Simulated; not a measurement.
# TiB: stress in a strained cell

TiB is deformed so: equal xx and yy strain of -1 %. What stress and forces result, by LAPW, PAW and all-electron datasets made for the crystal?

Program: an electronic-structure code. Level of theory: DFT LDA, scalar-relativistic. These are calculated values, not measurements.

### 1 The starting structure

The structure is cubic, space group F-43m (No. 216). Conventional cell: a = 4.202 Å, b = 4.202 Å, c = 4.202 Å, α = 90.00°, β = 90.00°, γ = 90.00°. Ti (site symmetry -43m) has 4 B at 1.82 Å as nearest neighbours. B (site symmetry -43m) has 4 Ti at 1.82 Å as nearest neighbours.

Structure file:

```cif
data_structure
_symmetry_space_group_name_H-M 'P 1'
_symmetry_Int_Tables_number 1
_cell_length_a 2.9713
_cell_length_b 2.9713
_cell_length_c 2.9713
_cell_angle_alpha 60.000
_cell_angle_beta 60.000
_cell_angle_gamma 60.000
_cell_volume 18.55
loop_
_atom_site_label
_atom_site_type_symbol
_atom_site_fract_x
_atom_site_fract_y
_atom_site_fract_z
_atom_site_occupancy
Ti1 Ti 0.75000 0.75000 0.75000 1
B1 B 0.00000 0.00000 0.00000 1
```

Atoms are numbered in the order of the input: Ti1, B2.

### 2 After the deformation

Space group F-43m before, I-4m2 after.

### 3 Full-potential LAPW

input.yaml

```yaml
crystal:
  lattice:
    - [0.0, 2.07999, 2.101]
    - [2.07999, 0.0, 2.101]
    - [2.07999, 2.07999, 0.0]
  atoms:
    - { symbol: Ti, position: [0.75, 0.75, 0.75] }
    - { symbol: B, position: [0.0, 0.0, 0.0] }
kpoints:
  mp_grid: { grid: [13, 13, 13] }
  band_path:
    path:
      - [0.0, 0.0, 0.0]
      - [0.5, 0.0, 0.5]
      - [0.75, 0.25, 0.5]
      - [0.5, 0.5, 0.5]
      - [0.0, 0.0, 0.0]
      - [0.5, 0.5, 0.0]
      - [0.6274875, 0.6274875, 0.254975]
      - [0.3725125, 0.3725125, 0.745025]
      - [0.0, 0.0, 0.0]
    npoints: 5
scf:
  occupations: { method: fermi_dirac, width: 0.05 }
hamiltonian:
  xc: lda
  pseudopotentials: { kind: all_electron, lapw: { basis_error: 0.00025 } }
output:
  forces: true
  stress: true
  eigenvalues: true
```

On the command line:

```bash
$ dft run input.yaml --threads 1 --pin off --max-ram 3072MiB --backend cpu --events-out ev --progress --plain --runs-dir out
```

Log (excerpt; [...] marks lines left out):

```text
LAPW: plane waves up to 11.259 Å⁻¹, error target 2.5e-4 eV per atom; small_component_spin mean_spin; B in spheres of 0.771 Å, 5 of its electrons in bands, Dirac shells []; Ti in spheres of 1.036 Å, 20 of its electrons in bands, Dirac shells []
[...]
Pseudopotentials: kind: all_electron
Pseudopotential: Ti, LAPW, valence charge 20, Koelling and Harmon's equation, gaussian nucleus
Pseudopotential: B, LAPW, valence charge 5, Koelling and Harmon's equation, gaussian nucleus
Functional definition: SPW92
[...]
Crystal: 2 atoms, lattice volume = 18.179 Å³
Basis set: ecut = 482.99220489931747 eV, 427 PW (Γ), exchange–correlation at level 2
Bands: 17, of which v1, the nominal top of the filled ones, is band 13 counted from 1 (12 counted from 0)
Symmetry: 8 space group operations
Space group: I-4m2 (ITA 119), of the structure as read, at distance tolerance 2.6e-5 Å
k-points: 196 of 2197 (time reversal used)
[...]
SCF iter   1: F=—  HF=-23851.418220 eV  |F-HF|=—  |Δ(HF+E_count)|=         —  Δρ=1.41e-1  dr2=4.10e0  ethr=1.64e-2  ⟨swp⟩=2.0  Hψ=22329  notcnv=0
[...]
the basis was enlarged: its passes take 405.1 KiB over the memory plan, 1 of 1 planned eigensolver slots
[...]
SCF iter   7: F=-23849.914196 eV  HF=-23849.914196 eV  |F-HF|=1.24e-9  |Δ(HF+E_count)|=   1.06e-7  Δρ=7.73e-6  dr2=5.51e-9  ethr=3.68e-9  ⟨swp⟩=2.0  Hψ=9338  notcnv=0
[...]
NSCF: frozen V_eff on 41 k-points
SCF converged after 7 iterations
Free energy (F): -23849.914196 eV
[...]
E sigma→0 (E₀):  -23849.910527 eV
Entropy (-TS):   -0.007336 eV (-3.668 meV/atom)
Fermi energy:    15.846083 eV
[...]
--- Forces (eV/Å), atoms counted from 1 ---
  atom   1  Ti    -0.00000000    -0.00000000    -0.00000000
  atom   2  B      0.00000000     0.00000000     0.00000000
[...]
--- Stress (GPa, compression-positive) ---
      113.377394       0.000000      -0.000000
        0.000000     113.377394       0.000000
       -0.000000       0.000000     115.700105
  P = ⅓ Tr σ = 114.1516 GPa (1141.516 kbar)
--- Band table (eV; the first three rows and the last of 196) ---
  k-point 0: bands = ["-510.5454", "-419.0183", "-419.0183", "-419.0173", "-152.9858", "-38.3288", "-14.7527", "-14.7419", "-14.7419", "7.0792", "13.8515", "13.8883", "13.8883", "19.0890", "19.2098", "28.4546", "28.7025"]
[...]
```

Run time: 42 s. Hardware: 1 thread of Intel Xeon Platinum 8375C at 2.90GHz (Ice Lake), shared host; peak memory 0.58 GiB.

Read from it: pressure 114.15 GPa; no gap.

### 4 Frozen-core PAW

input.yaml

```yaml
crystal:
  lattice:
    - [0.0, 2.07999, 2.101]
    - [2.07999, 0.0, 2.101]
    - [2.07999, 2.07999, 0.0]
  atoms:
    - { symbol: Ti, position: [0.75, 0.75, 0.75] }
    - { symbol: B, position: [0.0, 0.0, 0.0] }
kpoints:
  mp_grid: { grid: [13, 13, 13] }
scf:
  occupations: { method: fermi_dirac, width: 0.05 }
hamiltonian:
  xc: lda
  pseudopotentials: { kind: paw }
output:
  forces: true
  stress: true
  eigenvalues: true
  efg: { contact_densities: true }
```

On the command line:

```bash
$ dft run input.yaml --threads 1 --pin off --max-ram 3072MiB --backend cpu --events-out ev --progress --plain --runs-dir out
```

Log (excerpt; [...] marks lines left out):

```text
[...]
Pseudopotentials: kind: paw
Pseudopotential: Ti, paw, valence charge 12, recommended cutoff 420 eV (normal)
Pseudopotential: B, paw, valence charge 3, recommended cutoff 420 eV (normal)
Functional definition: SPW92
[...]
Crystal: 2 atoms, lattice volume = 18.179 Å³
Basis set: ecut = 420 eV, 339 PW (Γ)
Bands: 12, of which v1, the nominal top of the filled ones, is band 8 counted from 1 (7 counted from 0)
Symmetry: 8 space group operations
Space group: I-4m2 (ITA 119), of the structure as read, at distance tolerance 2.6e-5 Å
k-points: 196 of 2197 (time reversal used)
[...]
SCF iter   1: F=—  HF=-2595.852631 eV  |F-HF|=—  |Δ(HF+E_count)|=         —  Δρ=1.11e-2  dr2=2.09e-2  ethr=1.77e-3  ⟨swp⟩=4.8  Hψ=11629  notcnv=0
[...]
Fermi energy:    15.307321 eV
[...]
--- Forces (eV/Å), atoms counted from 1 ---
  atom   1  Ti    -0.00000000     0.00000000     0.00000000
  atom   2  B      0.00000000     0.00000000     0.00000000
[...]
--- Stress (GPa, compression-positive) ---
      113.076478      -0.000000      -0.000000
        0.000000     113.076478      -0.000000
       -0.000000      -0.000000     115.395085
  P = ⅓ Tr σ = 113.8493 GPa (1138.493 kbar)
--- PAW observables at the nuclei: V_zz in 10²¹ V/m², potentials from the cell's mean, atoms counted from 1 ---
  atom   1  Ti V_zz =    -0.187498   η = 0.0000   by run symmetry: allowed
            electrostatic potential = -2536.226014 V   contact ρ = 56427.675916 e/Å³
  atom   2  B  V_zz =    -0.003573   η = 0.0000   by run symmetry: allowed
            electrostatic potential = -335.558317 V   contact ρ = 480.947429 e/Å³
--- Band table (eV; the first three rows and the last of 196) ---
  k-point 0: bands = ["-38.8789", "-15.2978", "-15.2869", "-15.2869", "6.5420", "13.3143", "13.3510", "13.3510", "18.5490", "18.6698", "27.9114", "28.1633"]
[...]
```

Run time: 5.3 s. Hardware: 1 thread of Intel Xeon Platinum 8375C at 2.90GHz (Ice Lake), shared host; peak memory 0.43 GiB.

In short: pressure 113.85 GPa; no gap; Vzz Ti1 -0.19 (η = 0.00), B2 0 (by symmetry or below 0.004) (10²¹ V/m²).

### 5 Datasets made for this crystal

input.yaml: that of step 4 with these lines changed.

```diff
@@ -14,3 +14,3 @@
   xc: lda
-  pseudopotentials: { kind: paw }
+  pseudopotentials: { kind: all_electron, datasets: crystal }
 output:
```

On the command line:

```bash
$ dft run input.yaml --threads 1 --pin off --max-ram 3072MiB --backend cpu --events-out ev --progress --plain --runs-dir out
```

Log (excerpt; [...] marks lines left out):

```text
[...]
Pseudopotentials: kind: all_electron
Pseudopotential: Ti, paw, valence charge 12, recommended cutoff 440 eV (normal), Koelling and Harmon's equation, gaussian nucleus
Pseudopotential: B, paw, valence charge 5, recommended cutoff 440 eV (normal), Koelling and Harmon's equation, gaussian nucleus
Functional definition: SPW92
[...]
Crystal: 2 atoms, lattice volume = 18.179 Å³
Basis set: ecut = 440 eV, 363 PW (Γ)
Bands: 12, of which v1, the nominal top of the filled ones, is band 8 counted from 1 (7 counted from 0)
Symmetry: 8 space group operations
Space group: I-4m2 (ITA 119), of the structure as read, at distance tolerance 2.6e-5 Å
k-points: 196 of 2197 (time reversal used)
[...]
SCF iter   1: F=—  HF=-23851.380524 eV  |F-HF|=—  |Δ(HF+E_count)|=         —  Δρ=1.60e-1  dr2=5.19e0  ethr=3.40e-2  ⟨swp⟩=2.0  Hψ=12431  notcnv=0
[...]
  atom   1  Ti    -0.00000000     0.00000000    -0.00000000
  atom   2  B      0.00000000     0.00000000     0.00000000
[...]
--- Stress (GPa, compression-positive) ---
      113.380017       0.000000      -0.000000
        0.000000     113.380017      -0.000000
       -0.000000      -0.000000     115.702397
  P = ⅓ Tr σ = 114.1541 GPa (1141.541 kbar)
  It holds what live shells' own plane waves past their cutoff add
--- PAW observables at the nuclei: V_zz in 10²¹ V/m², potentials from the cell's mean, atoms counted from 1 ---
  atom   1  Ti V_zz =    -0.191271   η = 0.0000   by run symmetry: allowed
            electrostatic potential = -2533.154111 V   contact ρ = 56474.015166 e/Å³
  atom   2  B  V_zz =    -0.000655   η = 0.0000   by run symmetry: allowed
            electrostatic potential = -333.250334 V   contact ρ = 480.986673 e/Å³
--- Band table (eV; the first three rows and the last of 196) ---
  k-point 0: bands = ["-38.3286", "-14.7525", "-14.7417", "-14.7417", "7.0791", "13.8515", "13.8883", "13.8883", "19.0890", "19.2098"]
[...]
```

Run time: 18 s. Hardware: 1 thread of Intel Xeon Platinum 8375C at 2.90GHz (Ice Lake), shared host; peak memory 0.64 GiB.

In short: pressure 114.15 GPa; no gap; Vzz Ti1 -0.19 (η = 0.00), B2 0 (by symmetry or below 0.004) (10²¹ V/m²).

### 6 Stress and forces compared

Stress (GPa, compression positive):

| method | xx | yy | zz | yz | xz | xy |
| --- | --- | --- | --- | --- | --- | --- |
| LAPW | 113.38 | 113.38 | 115.70 | 0.00 | 0.00 | 0.00 |
| PAW | 113.08 | 113.08 | 115.40 | 0.00 | 0.00 | 0.00 |
| crystal datasets | 113.38 | 113.38 | 115.70 | 0.00 | 0.00 | 0.00 |

```
          method  pressure (GPa)  Vzz Ti1 (10²¹ V/m²)  SCF cycles, all passes
            LAPW          114.15                    –                       7
             PAW          113.85                -0.19                       6
crystal datasets          114.15                -0.19                       8
```

### 7 Outcome

| quantity | value |
| --- | --- |
| pressure | LAPW 114.15, PAW 113.85, crystal datasets 114.15 GPa |
| largest shear or deviatoric stress (LAPW) | 1.55 GPa |

What this shows: The largest part of the stress beyond the pressure is 1.55 GPa in size, in the zz component; the atoms are carried along and not relaxed. No run of the undeformed cell stands beside it, so the pressure holds what the given cell had before the change. PAW: stress within 0.31 GPa of LAPW. Crystal datasets: stress within 0.01 GPa of LAPW.
